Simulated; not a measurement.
# C15H12: single points with varied inputs

How do the results and run time of C15H12 respond when the settings are drawn wide?

Computed with an electronic-structure code, Gaussian basis. Level: the settings change from run to run.

4 further runs of the same task are left out: 4 that didn't finish.

## Step 1: The molecule

The geometry comes from an earlier relaxation with PBE-D4/def2-SVP; it is a stationary point, not always the lowest conformer.

SMILES `Cc1cccc2cc3ccccc3cc12`, 27 atoms, charge 0, spin multiplicity 1.

Atoms are counted from 1 here; the program's logs count them from 0.

Bond lengths: C1–C2 1.506 Å, C1–H16 1.111 Å, C1–H17 1.107 Å, C1–H18 1.111 Å, C2–C3 1.387 Å, C2–C15 1.447 Å, C3–C4 1.427 Å, C3–H19 1.102 Å, C4–C5 1.379 Å, C4–H20 1.101 Å, C5–C6 1.432 Å, C5–H21 1.101 Å, C6–C7 1.408 Å, C6–C15 1.455 Å, C7–C8 1.408 Å, C7–H22 1.102 Å, C8–C9 1.433 Å, C8–C13 1.451 Å and more. Angles: C2–C1–H16 111.7°, C2–C1–H17 111.1°, C2–C1–H18 111.7°, H16–C1–H17 107.8°, H16–C1–H18 106.6°, H17–C1–H18 107.8°, C1–C2–C3 120.8°, C1–C2–C15 120.3°, C3–C2–C15 118.8°, C2–C3–C4 122.0°, C2–C3–H19 119.1°, C4–C3–H19 119.0°, C3–C4–C5 120.4°, C3–C4–H20 119.3°, C5–C4–H20 120.3°, C4–C5–C6 120.4°, C4–C5–H21 121.0°, C6–C5–H21 118.6° and more.

Coordinates:

| atom | x (Å) | y (Å) | z (Å) |
| --- | --- | --- | --- |
| C1 | -2.76513 | 1.89483 | -0.61526 |
| C2 | -2.39687 | 0.50221 | -0.17702 |
| C3 | -3.37742 | -0.43595 | 0.10743 |
| C4 | -3.05620 | -1.76266 | 0.52321 |
| C5 | -1.74012 | -2.15236 | 0.65704 |
| C6 | -0.67933 | -1.23115 | 0.37798 |
| C7 | 0.67190 | -1.60548 | 0.50728 |
| C8 | 1.72398 | -0.71028 | 0.23669 |
| C9 | 3.10198 | -1.08149 | 0.36526 |
| C10 | 4.10846 | -0.17620 | 0.09029 |
| C11 | 3.79077 | 1.15313 | -0.32712 |
| C12 | 2.47371 | 1.54792 | -0.46227 |
| C13 | 1.40065 | 0.63921 | -0.18796 |
| C14 | 0.04800 | 1.01416 | -0.31635 |
| C15 | -1.00730 | 0.12091 | -0.04658 |
| H16 | -2.36482 | 2.66291 | 0.08008 |
| H17 | -3.86359 | 2.02059 | -0.66193 |
| H18 | -2.35354 | 2.13119 | -1.61951 |
| H19 | -4.43662 | -0.14959 | 0.00877 |
| H20 | -3.87040 | -2.47173 | 0.73732 |
| H21 | -1.48170 | -3.17321 | 0.97876 |
| H22 | 0.91183 | -2.63168 | 0.82947 |
| H23 | 3.34193 | -2.10716 | 0.68694 |
| H24 | 5.16321 | -0.47371 | 0.19310 |
| H25 | 4.60496 | 1.86193 | -0.54228 |
| H26 | 2.22599 | 2.57181 | -0.78403 |
| H27 | -0.17434 | 2.04181 | -0.63933 |

## Step 2: HF/aug-cc-pVDZ

Set apart from the defaults: atoms shaken by 0.03 Å, density fitting with cc-pVTZ-jkfit, a grid of angular degree 47.

The input, in.yaml:

```yaml
crystal:
  periodic: [false, false, false]
  atoms:
    - {symbol: C, position_ang: [-2.721774, 1.911594, -0.650243]}
    - {symbol: C, position_ang: [-2.428716, 0.476945, -0.161749]}
    - {symbol: C, position_ang: [-3.376112, -0.429713, 0.076937]}
    - {symbol: C, position_ang: [-3.083008, -1.743700, 0.488659]}
    - {symbol: C, position_ang: [-1.764087, -2.164288, 0.659171]}
    - {symbol: C, position_ang: [-0.656451, -1.201811, 0.363600]}
    - {symbol: C, position_ang: [0.699414, -1.595728, 0.436565]}
    - {symbol: C, position_ang: [1.695870, -0.678623, 0.273256]}
    - {symbol: C, position_ang: [3.094095, -1.083666, 0.407440]}
    - {symbol: C, position_ang: [4.137890, -0.191962, 0.092838]}
    - {symbol: C, position_ang: [3.829467, 1.131097, -0.325856]}
    - {symbol: C, position_ang: [2.453115, 1.553969, -0.495616]}
    - {symbol: C, position_ang: [1.394907, 0.673643, -0.199721]}
    - {symbol: C, position_ang: [0.039521, 1.038377, -0.303105]}
    - {symbol: C, position_ang: [-1.046652, 0.176311, -0.045437]}
    - {symbol: H, position_ang: [-2.355800, 2.681557, 0.081324]}
    - {symbol: H, position_ang: [-3.892041, 2.013431, -0.654914]}
    - {symbol: H, position_ang: [-2.390049, 2.108559, -1.652832]}
    - {symbol: H, position_ang: [-4.408155, -0.109763, 0.060893]}
    - {symbol: H, position_ang: [-3.855630, -2.425123, 0.783723]}
    - {symbol: H, position_ang: [-1.494611, -3.192568, 0.965802]}
    - {symbol: H, position_ang: [0.925933, -2.632857, 0.813129]}
    - {symbol: H, position_ang: [3.333653, -2.124247, 0.689831]}
    - {symbol: H, position_ang: [5.133261, -0.441564, 0.153585]}
    - {symbol: H, position_ang: [4.620181, 1.844944, -0.578165]}
    - {symbol: H, position_ang: [2.191128, 2.590031, -0.805471]}
    - {symbol: H, position_ang: [-0.190128, 2.058982, -0.649864]}
basis:
  gaussian: {orbitals: aug-cc-pVDZ, fitting: {mean_field: cc-pVTZ-jkfit}, final_grid: {core_spheres: 20, valence_spheres: 16, degree: 47}}
hamiltonian: {xc: {name: HF}}
scf: {omitted_lower_state_checks: [starts]}
output: {forces: true}
```

On the command line:

```
$ dft run in.yaml --threads 4 --pin off --events-out ev --progress --plain --max-ram 6963MiB
```

Log:

```text
Functional definition: HF
  name "HF"
  cite "Fock, Z. Phys. 61, 126 (1930) doi:10.1007/BF01340294"
  parent pbe
  exchange = exact_x
  correlation = 0
these checks for a lower state are left out or cut short: starts
1545 factors; integrals over basis functions are off by at most 1.3e-1 eV
mean field evaluation 1: about -15637.8131 eV, gradient 5.6e1 eV
mean field evaluation 2: about -15646.4771 eV, gradient 2.1e1 eV
mean field evaluation 4: about -15647.8433 eV, gradient 2.3e0 eV
mean field evaluation 8: about -15647.8614 eV, gradient 2.2e-5 eV
mean field -15647.86143460 eV, -575.0483012202 hartree, gradient 2.2e-5 eV, S^2 0.000000; 0 other end points of the search recorded, 0 dependent functions left out
the calculation of the forces begins
reference -15647.86143460 eV, -575.0483012202 hartree; 51, 51 occupied and 402, 402 virtual orbitals, 1545 factors
Total energy: -15647.86143460 eV, -575.0483012202 hartree
Atom 0 at    -2.721774     1.911594    -0.650243 Å, force    -3.515506    -0.195285     1.926165 eV/Å
Atom 1 at    -2.428716     0.476945    -0.161749 Å, force     1.046520     2.869534    -1.304409 eV/Å
Atom 2 at    -3.376112    -0.429713     0.076937 Å, force    -1.186165     0.218664     0.454395 eV/Å
Atom 3 at    -3.083008    -1.743700     0.488659 Å, force     2.814352    -1.653098     1.087113 eV/Å
Atom 4 at    -1.764087    -2.164288     0.659171 Å, force     0.015882     1.451228    -0.872119 eV/Å
Atom 5 at    -0.656451    -1.201811     0.363600 Å, force    -1.515421    -0.357563    -0.269460 eV/Å
Atom 6 at     0.699414    -1.595728     0.436565 Å, force    -2.373384    -1.288336     1.600029 eV/Å
Atom 7 at     1.695870    -0.678623     0.273256 Å, force     2.683956     1.004356    -1.171039 eV/Å
Atom 8 at     3.094095    -1.083666     0.407440 Å, force     1.012104     1.125296    -0.674420 eV/Å
Atom 9 at     4.137890    -0.191962     0.092838 Å, force    -4.150677    -0.188813     0.349572 eV/Å
Atom 10 at     3.829467     1.131097    -0.325856 Å, force    -3.475729     1.518343    -0.863664 eV/Å
Atom 11 at     2.453115     1.553969    -0.495616 Å, force     3.492353     0.164728     0.400312 eV/Å
Atom 12 at     1.394907     0.673643    -0.199721 Å, force    -0.858769    -1.708120     0.964698 eV/Å
Atom 13 at     0.039521     1.038377    -0.303105 Å, force    -0.955165     0.848350    -0.551506 eV/Å
Atom 14 at    -1.046652     0.176311    -0.045437 Å, force     3.070075    -2.922958     0.822336 eV/Å
Atom 15 at    -2.355800     2.681557     0.081324 Å, force    -0.147279    -0.755359    -0.915230 eV/Å
Atom 16 at    -3.892041     2.013431    -0.654914 Å, force     2.317073     0.062847    -0.121833 eV/Å
Atom 17 at    -2.390049     2.108559    -1.652832 Å, force     0.424834     0.051805    -0.333483 eV/Å
Atom 18 at    -4.408155    -0.109763     0.060893 Å, force    -0.057762    -0.141530    -0.287885 eV/Å
Atom 19 at    -3.855630    -2.425123     0.783723 Å, force    -0.441841    -0.132766    -0.204700 eV/Å
Atom 20 at    -1.494611    -3.192568     0.965802 Å, force    -0.392866     0.888955    -0.173142 eV/Å
Atom 21 at     0.925933    -2.632857     0.813129 Å, force    -0.210663     1.380241    -0.718395 eV/Å
Atom 22 at     3.333653    -2.124247     0.689831 Å, force    -0.273552     0.844596    -0.112313 eV/Å
Atom 23 at     5.133261    -0.441564     0.153585 Å, force     2.135365    -0.930713     0.271394 eV/Å
Atom 24 at     4.620181     1.844944    -0.578165 Å, force    -0.321954    -0.419615     0.208975 eV/Å
Atom 25 at     2.191128     2.590031    -0.805471 Å, force     0.545038    -1.043727     0.209156 eV/Å
Atom 26 at    -0.190128     2.058982    -0.649864 Å, force     0.319179    -0.691062     0.279450 eV/Å
Dipole moment:    -0.017838     0.037600    -0.006958 e Å
Checks for a lower state left out: starts
```

It took 51 s on 4 threads of Intel Xeon at 2.50GHz, shared host; peak memory 2.1 GiB.

Largest force 4.318 eV/Å, dipole 0.20 D.

## Step 3: MP2/def2-SVP

Set apart from the defaults: atoms shaken by 0.03 Å, finite nuclei, correlated electrons set to outside_noble_gas, high accuracy, the search for lower states set to light.

The input, in.yaml:

```yaml
crystal:
  periodic: [false, false, false]
  atoms:
    - {symbol: C, position_ang: [-2.778183, 1.869011, -0.622170]}
    - {symbol: C, position_ang: [-2.390904, 0.498966, -0.166711]}
    - {symbol: C, position_ang: [-3.374022, -0.471725, 0.138684]}
    - {symbol: C, position_ang: [-3.071023, -1.758559, 0.547465]}
    - {symbol: C, position_ang: [-1.710412, -2.108911, 0.618852]}
    - {symbol: C, position_ang: [-0.637162, -1.236966, 0.350523]}
    - {symbol: C, position_ang: [0.686713, -1.613065, 0.475468]}
    - {symbol: C, position_ang: [1.702134, -0.691249, 0.215055]}
    - {symbol: C, position_ang: [3.116985, -1.066005, 0.354519]}
    - {symbol: C, position_ang: [4.166879, -0.208850, 0.076757]}
    - {symbol: C, position_ang: [3.838951, 1.148929, -0.287469]}
    - {symbol: C, position_ang: [2.506318, 1.610860, -0.459634]}
    - {symbol: C, position_ang: [1.425362, 0.648461, -0.201561]}
    - {symbol: C, position_ang: [0.032650, 0.985078, -0.278412]}
    - {symbol: C, position_ang: [-0.949607, 0.159049, -0.044043]}
    - {symbol: H, position_ang: [-2.356337, 2.631434, 0.073837]}
    - {symbol: H, position_ang: [-3.822997, 2.019293, -0.632147]}
    - {symbol: H, position_ang: [-2.380952, 2.159421, -1.629502]}
    - {symbol: H, position_ang: [-4.423139, -0.129804, 0.045987]}
    - {symbol: H, position_ang: [-3.874533, -2.527231, 0.820547]}
    - {symbol: H, position_ang: [-1.496129, -3.136995, 0.955555]}
    - {symbol: H, position_ang: [0.899029, -2.625242, 0.842824]}
    - {symbol: H, position_ang: [3.346906, -2.100891, 0.671406]}
    - {symbol: H, position_ang: [5.157179, -0.486783, 0.178470]}
    - {symbol: H, position_ang: [4.624222, 1.846770, -0.522286]}
    - {symbol: H, position_ang: [2.217169, 2.576749, -0.804423]}
    - {symbol: H, position_ang: [-0.157991, 1.983803, -0.634846]}
basis:
  gaussian: {orbitals: def2-SVP, nuclear_model: gaussian}
hamiltonian: {xc: {name: HF}}
correlation: {method: mp2, electrons: outside_noble_gas}
accuracy: high
scf: {lower_state_search: light}
```

Launched as before.

Log:

```text
Functional definition: HF
  name "HF"
  cite "Fock, Z. Phys. 61, 126 (1930) doi:10.1007/BF01340294"
  parent pbe
  exchange = exact_x
  correlation = 0
6843 factors; integrals over basis functions are off by at most 2.5e-8 eV
mean field evaluation 1: about -15627.9518 eV, gradient 4.4e1 eV
mean field evaluation 2: about -15627.9738 eV, gradient 4.4e1 eV
mean field evaluation 4: about -15634.7757 eV, gradient 4.7e0 eV
mean field evaluation 8: about -15634.8495 eV, gradient 1.6e-1 eV
mean field evaluation 16: about -15632.3792 eV, gradient 1.9e1 eV
mean field -15634.84989559 eV, -574.5701359811 hartree, gradient 1.7e-8 eV, S^2 0.000000; 1 other end points of the search recorded, 0 dependent functions left out; unrestricted orbitals would lower it
mean field evaluation 32: about -15635.9653 eV, gradient 1.6e-4 eV
unrestricted determinant -15635.96529040 eV, -574.6111259841 hartree, S^2 1.9613
15 core orbitals not correlated: weight in the atoms' cores, before any rotation towards them, 1.000 or more for the frozen orbitals, at most 0.000 for the correlated occupied ones
reference -15634.84989559 eV, -574.5701359811 hartree; 36, 36 occupied and 219, 219 virtual orbitals, 6843 factors
second order -53.35871327 eV of doubles, -0.00000000 eV of singles
Total energy: -15688.20860887 eV, -576.5310325261 hartree
```

It took 3.1 min on 4 threads of Intel Xeon at 2.50GHz, shared host; peak memory 3.4 GiB.

[end of part 1 of 2]
